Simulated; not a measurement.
**Cs2NaScF6: one candidate structure**

Aim: relax Cs2NaScF6 from this start, structure listed in a database for this formula (Fm-3m, No. 225), and see where it ends.

Method: DFT PBE, scalar-relativistic, plane waves, PAW.

### 1 The starting structure

It takes space group Fm-3m (No. 225, cubic). The conventional cell has a = 8.993 Å, b = 8.993 Å, c = 8.993 Å, α = 90.00°, β = 90.00°, γ = 90.00°. Cs (site symmetry -43m) has 12 F at 3.19 Å as nearest neighbours. Around Na (site symmetry m-3m) lie 6 F at 2.44 Å. Sc (site symmetry m-3m) has 6 F at 2.06 Å as nearest neighbours. Around F (site symmetry 4mm) lie 1 Sc at 2.06 Å and 1 Na at 2.44 Å.

As a file:

```xyz
10
Lattice="0.0000 4.4964 4.4964 4.4964 0.0000 4.4964 4.4964 4.4964 0.0000" Properties=species:S:1:pos:R:3 pbc="T T T"
Cs    6.7447    6.7447    6.7447
Cs    2.2482    2.2482    2.2482
Na    4.4964    4.4964    4.4964
Sc    0.0000    0.0000    0.0000
F     2.0554    4.4964    4.4964
F     4.4964    4.4964    2.0554
F     6.9375    4.4964    4.4964
F     4.4964    2.0554    4.4964
F     4.4964    6.9375    4.4964
F     4.4964    4.4964    6.9375
```

### 2 Probe: one point at the start

File input.yaml:

```yaml
crystal:
  lattice:
    - [0.0, 4.496448, 4.496448]
    - [4.496448, 0.0, 4.496448]
    - [4.496448, 4.496448, 0.0]
  atoms:
    - { symbol: Cs, position: [0.75, 0.75, 0.75] }
    - { symbol: Cs, position: [0.25, 0.25, 0.25] }
    - { symbol: Na, position: [0.5, 0.5, 0.5] }
    - { symbol: Sc, position: [0.0, 0.0, 0.0] }
    - { symbol: F, position: [0.771444, 0.228556, 0.228556] }
    - { symbol: F, position: [0.228556, 0.228556, 0.771444] }
    - { symbol: F, position: [0.228556, 0.771444, 0.771444] }
    - { symbol: F, position: [0.228556, 0.771444, 0.228556] }
    - { symbol: F, position: [0.771444, 0.228556, 0.771444] }
    - { symbol: F, position: [0.771444, 0.771444, 0.228556] }
basis:
  ecutwfc: 420
kpoints:
  mp_grid: { grid: [4, 4, 4] }
hamiltonian:
  xc: pbe
scf:
  occupations: { method: gaussian, width: 0.1 }
  lower_state_search: "off"
output:
  forces: true
  stress: true
  eigenvalues: true
```

On the command line:

```console
dft run input.yaml --threads 1 --pin off --max-ram 2560MiB --backend cpu --events-out ev --progress --plain --runs-dir out
```

Log:

```text
Warning: RAYON_NUM_THREADS=1 ignored (pool sized by the plan → 1); use --threads N
Engine: dft, x86_64-unknown-linux-gnu
Pseudopotentials: kind: paw
Pseudopotential: Cs, paw, valence charge 9, recommended cutoff 420 eV (normal), Cs.paw
Pseudopotential: Na, paw, valence charge 9, recommended cutoff 420 eV (normal), Na.paw
Pseudopotential: Sc, paw, valence charge 11, recommended cutoff 420 eV (normal), Sc.paw
Pseudopotential: F, paw, valence charge 7, recommended cutoff 420 eV (normal), F.paw
Functional definition: PBE
  parameter kappa = 0.804
  parameter beta = 0.06672455060314922
  exchange = pbe_x(kappa = kappa, mu = beta*pi^2/3)
  correlation = pbe_c(beta = beta)
Crystal: 10 atoms, lattice volume = 181.819 Å³
Basis set: ecut = 420 eV, 3527 PW (Γ), exchange–correlation on 90×90×90 points (8 copies of the dense FFT grid, shifted against one another)
Bands: 50, of which v1, the nominal top of the filled ones, is band 40 counted from 1 (39 counted from 0)
Symmetry: 48 space group operations
Space group: Fm-3m (ITA 225), of the structure as read, at distance tolerance 5.7e-5 Å
k-points: 8 of 64
Non-local potential: Cs, projectors of the file, l = 0: 3, l = 1: 2, l = 2: 2, l = 3: 2
Non-local potential: Na, projectors of the file, l = 0: 3, l = 1: 2, l = 2: 1
Non-local potential: Sc, projectors of the file, l = 0: 3, l = 1: 2, l = 2: 3, l = 3: 1
Non-local potential: F, projectors of the file, l = 0: 2, l = 1: 2, l = 2: 1
PAW form: soft (Blöchl's): semilocal exchange-correlation on the pseudo side does not see the compensation charge
PAW one-centre angular grid: Cs, 194 points (default); XC on 64 Gauss nodes
PAW one-centre angular grid: Na, 110 points (default); XC on 64 Gauss nodes
PAW one-centre angular grid: Sc, 590 points (default); XC on 64 Gauss nodes
PAW one-centre angular grid: F, 110 points (default); XC on 64 Gauss nodes
Initial density: superposition of atomic densities (neutral atoms: chi_scale 0, normalization atom), corrected by the library's trained network
Initial wavefunctions: pseudopotential atomic-orbital guess
Functional: x = pbe(κ = 0.804, μ = 0.2195149727645171), c = pbe(β = 0.06672455060314922)
SCF iter   1: F=—  HF=-19830.372077 eV  |F-HF|=—  |Δ(HF+E_count)|=         —  Δρ=5.58e-4  dr2=2.32e-4  ethr=1.77e-3  ⟨swp⟩=6.9  Hψ=1736  notcnv=0
preconditioner: auto → Resta (q_TF=auto, 2.379 Å⁻¹)  ε∞=3.0  [insulator: Δε(μ)=6.856 eV  Ē_g=16.984 eV  σ=0.100 eV  W_gap=1.00  n_scr=50 (ndim 8)  ℏωp=24.0 eV  f_vac=0.067  D(μ)=0.00/eV (n_scr^D=0)  ε∞_Penn≈3.0]
SCF iter   2: F=—  HF=-19830.372457 eV  |F-HF|=—  |Δ(HF+E_count)|=   3.80e-4  Δρ=3.22e-4  dr2=6.84e-5  ethr=2.89e-7  ⟨swp⟩=2.0  Hψ=784  notcnv=0
SCF iter   3: F=—  HF=-19830.372563 eV  |F-HF|=—  |Δ(HF+E_count)|=   1.05e-4  Δρ=1.50e-4  dr2=1.55e-5  ethr=8.55e-8  ⟨swp⟩=2.0  Hψ=610  notcnv=0
automatic band count: iteration 3 solves 49 bands in place of 50: the levels show a gap, and the empty bands left out lie too high to hold charge; the band table lists the bands solved (type scf.n_extra_bands for more)
SCF iter   4: F=—  HF=-19830.372620 eV  |F-HF|=—  |Δ(HF+E_count)|=   5.78e-5  Δρ=3.10e-5  dr2=1.12e-6  ethr=1.94e-8  ⟨swp⟩=2.0  Hψ=537  notcnv=0
iter 5 did not close the SCF: its close was put off for the readings that it lacked (scf_convergence_deferred on its scf_iter line)
SCF iter   5: F=-19830.372622 eV  HF=-19830.372622 eV  |F-HF|=6.53e-8  |Δ(HF+E_count)|=   1.57e-6  Δρ=7.75e-6  dr2=9.54e-8  ethr=1.40e-9  ⟨swp⟩=2.1  Hψ=586  notcnv=0
SCF iter   6: F=-19830.372622 eV  HF=-19830.372622 eV  |F-HF|=2.84e-10  |Δ(HF+E_count)|=   1.02e-7  Δρ=1.44e-6  dr2=3.19e-9  ethr=1.19e-10  ⟨swp⟩=6.2  Hψ=1583  notcnv=0
SCF 1 converged in 6 iterations: F = -19830.372622 eV  dr2 = 3.19e-9
SCF converged after 6 iterations
Free energy (F): -19830.372622 eV
Harris-Foulkes:  -19830.372622 eV  (|F-HF|=2.84e-10)
Internal energy: -19830.372622 eV  (E = F + TS)
E sigma→0 (E₀):  -19830.372622 eV
Fermi energy:    5.440794 eV
--- Per-component energies (eV) ---
  E_band       = -664.979247
  E_kinetic    = 1909.845149
  E_local      = -6755.957584  (includes V_loc(G=0)·N_el)
  E_nonlocal   = 692.151194
  E_hartree    = 2566.062930
  E_xc         = -976.917556
  E_vxc        = -1053.662563  (∫ρ·V_xc dr)
  E_paw        = -12552.416623  (= ΣΔE_a)
  E_vpaw       = -589.492250  (= ΣTr[D̂ρ^β])
  E_aug_tail   = 0.012418  (compensation charges beyond the density's cutoff)
  E_ewald      = -4713.152550
  E_smearing   = -0.000000  (= −TS)
  E_closure    = -0.000000  (closes the sum)
  Σ components = -19830.372622   (vs F -19830.372622, Δ=0.00e0)
--- Forces (eV/Å), atoms counted from 1 ---
  atom   1  Cs     0.00000000    -0.00000000    -0.00000000
  atom   2  Cs     0.00000000     0.00000000     0.00000000
  atom   3  Na     0.00000000     0.00000000    -0.00000000
  atom   4  Sc     0.00000000    -0.00000000     0.00000000
  atom   5  F     -0.07601204    -0.00000000     0.00000000
  atom   6  F     -0.00000000     0.00000000    -0.07601204
  atom   7  F      0.07601204     0.00000000     0.00000000
  atom   8  F      0.00000000    -0.07601204     0.00000000
  atom   9  F     -0.00000000     0.07601204     0.00000000
  atom  10  F     -0.00000000     0.00000000     0.07601204
  max |Σ_I F_I| component: 8.33e-17 eV/Å
--- Stress (GPa, compression-positive) ---
       -0.236316       0.000000       0.000000
       -0.000000      -0.236316       0.000000
       -0.000000      -0.000000      -0.236316
  P = ⅓ Tr σ = -0.2363 GPa (-2.363 kbar)
--- Band table (eV; the first three rows and the last of 8) ---
  k-point 0: bands = ["-45.4700", "-43.9461", "-22.7522", "-22.7522", "-22.7522", "-17.4643", "-17.4643", "-17.4643", "-17.4272", "-17.1551", "-17.1551", "-16.7872", "-16.7872", "-16.7872", "-15.0667", "-15.0470", "-2.5508", "-2.5508", "-2.5508", "-2.0729", "-2.0729", "-2.0729", "-0.0062", "0.5397", "0.5397", "1.0823", "1.0823", "1.0823", "1.3232", "1.3232", "1.3232", "1.5875", "1.5875", "1.5875", "1.9237", "1.9237", "1.9237", "2.0198", "2.0198", "2.0198", "8.8617", "8.8617", "8.8617", "9.1887", "10.3794", "10.3794", "11.1172", "11.1172", "11.1172"]
  k-point 1: bands = ["-45.4700", "-43.9461", "-22.7527", "-22.7521", "-22.7521", "-17.5487", "-17.4944", "-17.4944", "-17.2781", "-17.0978", "-17.0978", "-16.8421", "-16.8150", "-16.8150", "-15.0774", "-15.0616", "-2.4425", "-2.4425", "-2.3187", "-2.0928", "-2.0928", "-1.9689", "0.1151", "0.4929", "0.4929", "0.8822", "1.0243", "1.1280", "1.1280", "1.1930", "1.1930", "1.5682", "1.5682", "1.6282", "1.6485", "1.8707", "1.8707", "1.9752", "1.9867", "1.9867", "8.8898", "8.8898", "8.8967", "9.8427", "10.6426", "10.6426", "11.2873", "11.2873", "11.3140"]
  k-point 2: bands = ["-45.4700", "-43.9461", "-22.7531", "-22.7520", "-22.7520", "-17.5799", "-17.5189", "-17.5189", "-17.1477", "-17.0340", "-17.0340", "-16.9316", "-16.8548", "-16.8548", "-15.0838", "-15.0803", "-2.2515", "-2.2515", "-2.1923", "-2.1923", "-1.9663", "-1.9244", "0.2584", "0.4467", "0.4467", "0.6433", "0.7074", "1.0760", "1.0760", "1.1616", "1.1616", "1.3708", "1.5315", "1.5315", "1.6836", "1.8592", "1.8592", "1.9165", "1.9307", "1.9307", "8.9135", "8.9135", "8.9377", "10.7873", "10.7873", "10.8006", "11.3177", "12.1136", "12.1136"]
  k-point 7: bands = ["-45.4700", "-43.9461", "-22.7526", "-22.7526", "-22.7523", "-17.5408", "-17.4671", "-17.4671", "-17.2710", "-17.1918", "-17.0529", "-16.8728", "-16.8017", "-16.8017", "-15.0905", "-15.0905", "-2.2483", "-2.1852", "-2.1214", "-2.1214", "-1.8680", "-1.8106", "0.2111", "0.3465", "0.5023", "0.6730", "0.6730", "0.9635", "0.9918", "0.9918", "1.0158", "1.5476", "1.5476", "1.6285", "1.6285", "1.6459", "1.7545", "1.7948", "1.9421", "1.9421", "8.9388", "8.9388", "8.9801", "10.2277", "10.9091", "11.4933", "11.4933", "11.9599", "11.9925"]
```

It took 5.1 s on 1 thread of Intel Xeon at 2.70GHz, shared host; peak memory 0.49 GiB.

The probe gives pressure -0.2 GPa, largest force 0.08 eV/Å, gap on this mesh 6.84 eV. The gap decides the next run's mesh: 6×6×6 points and a smearing of 0.02 eV.

(Continued in part 2 of 2.)
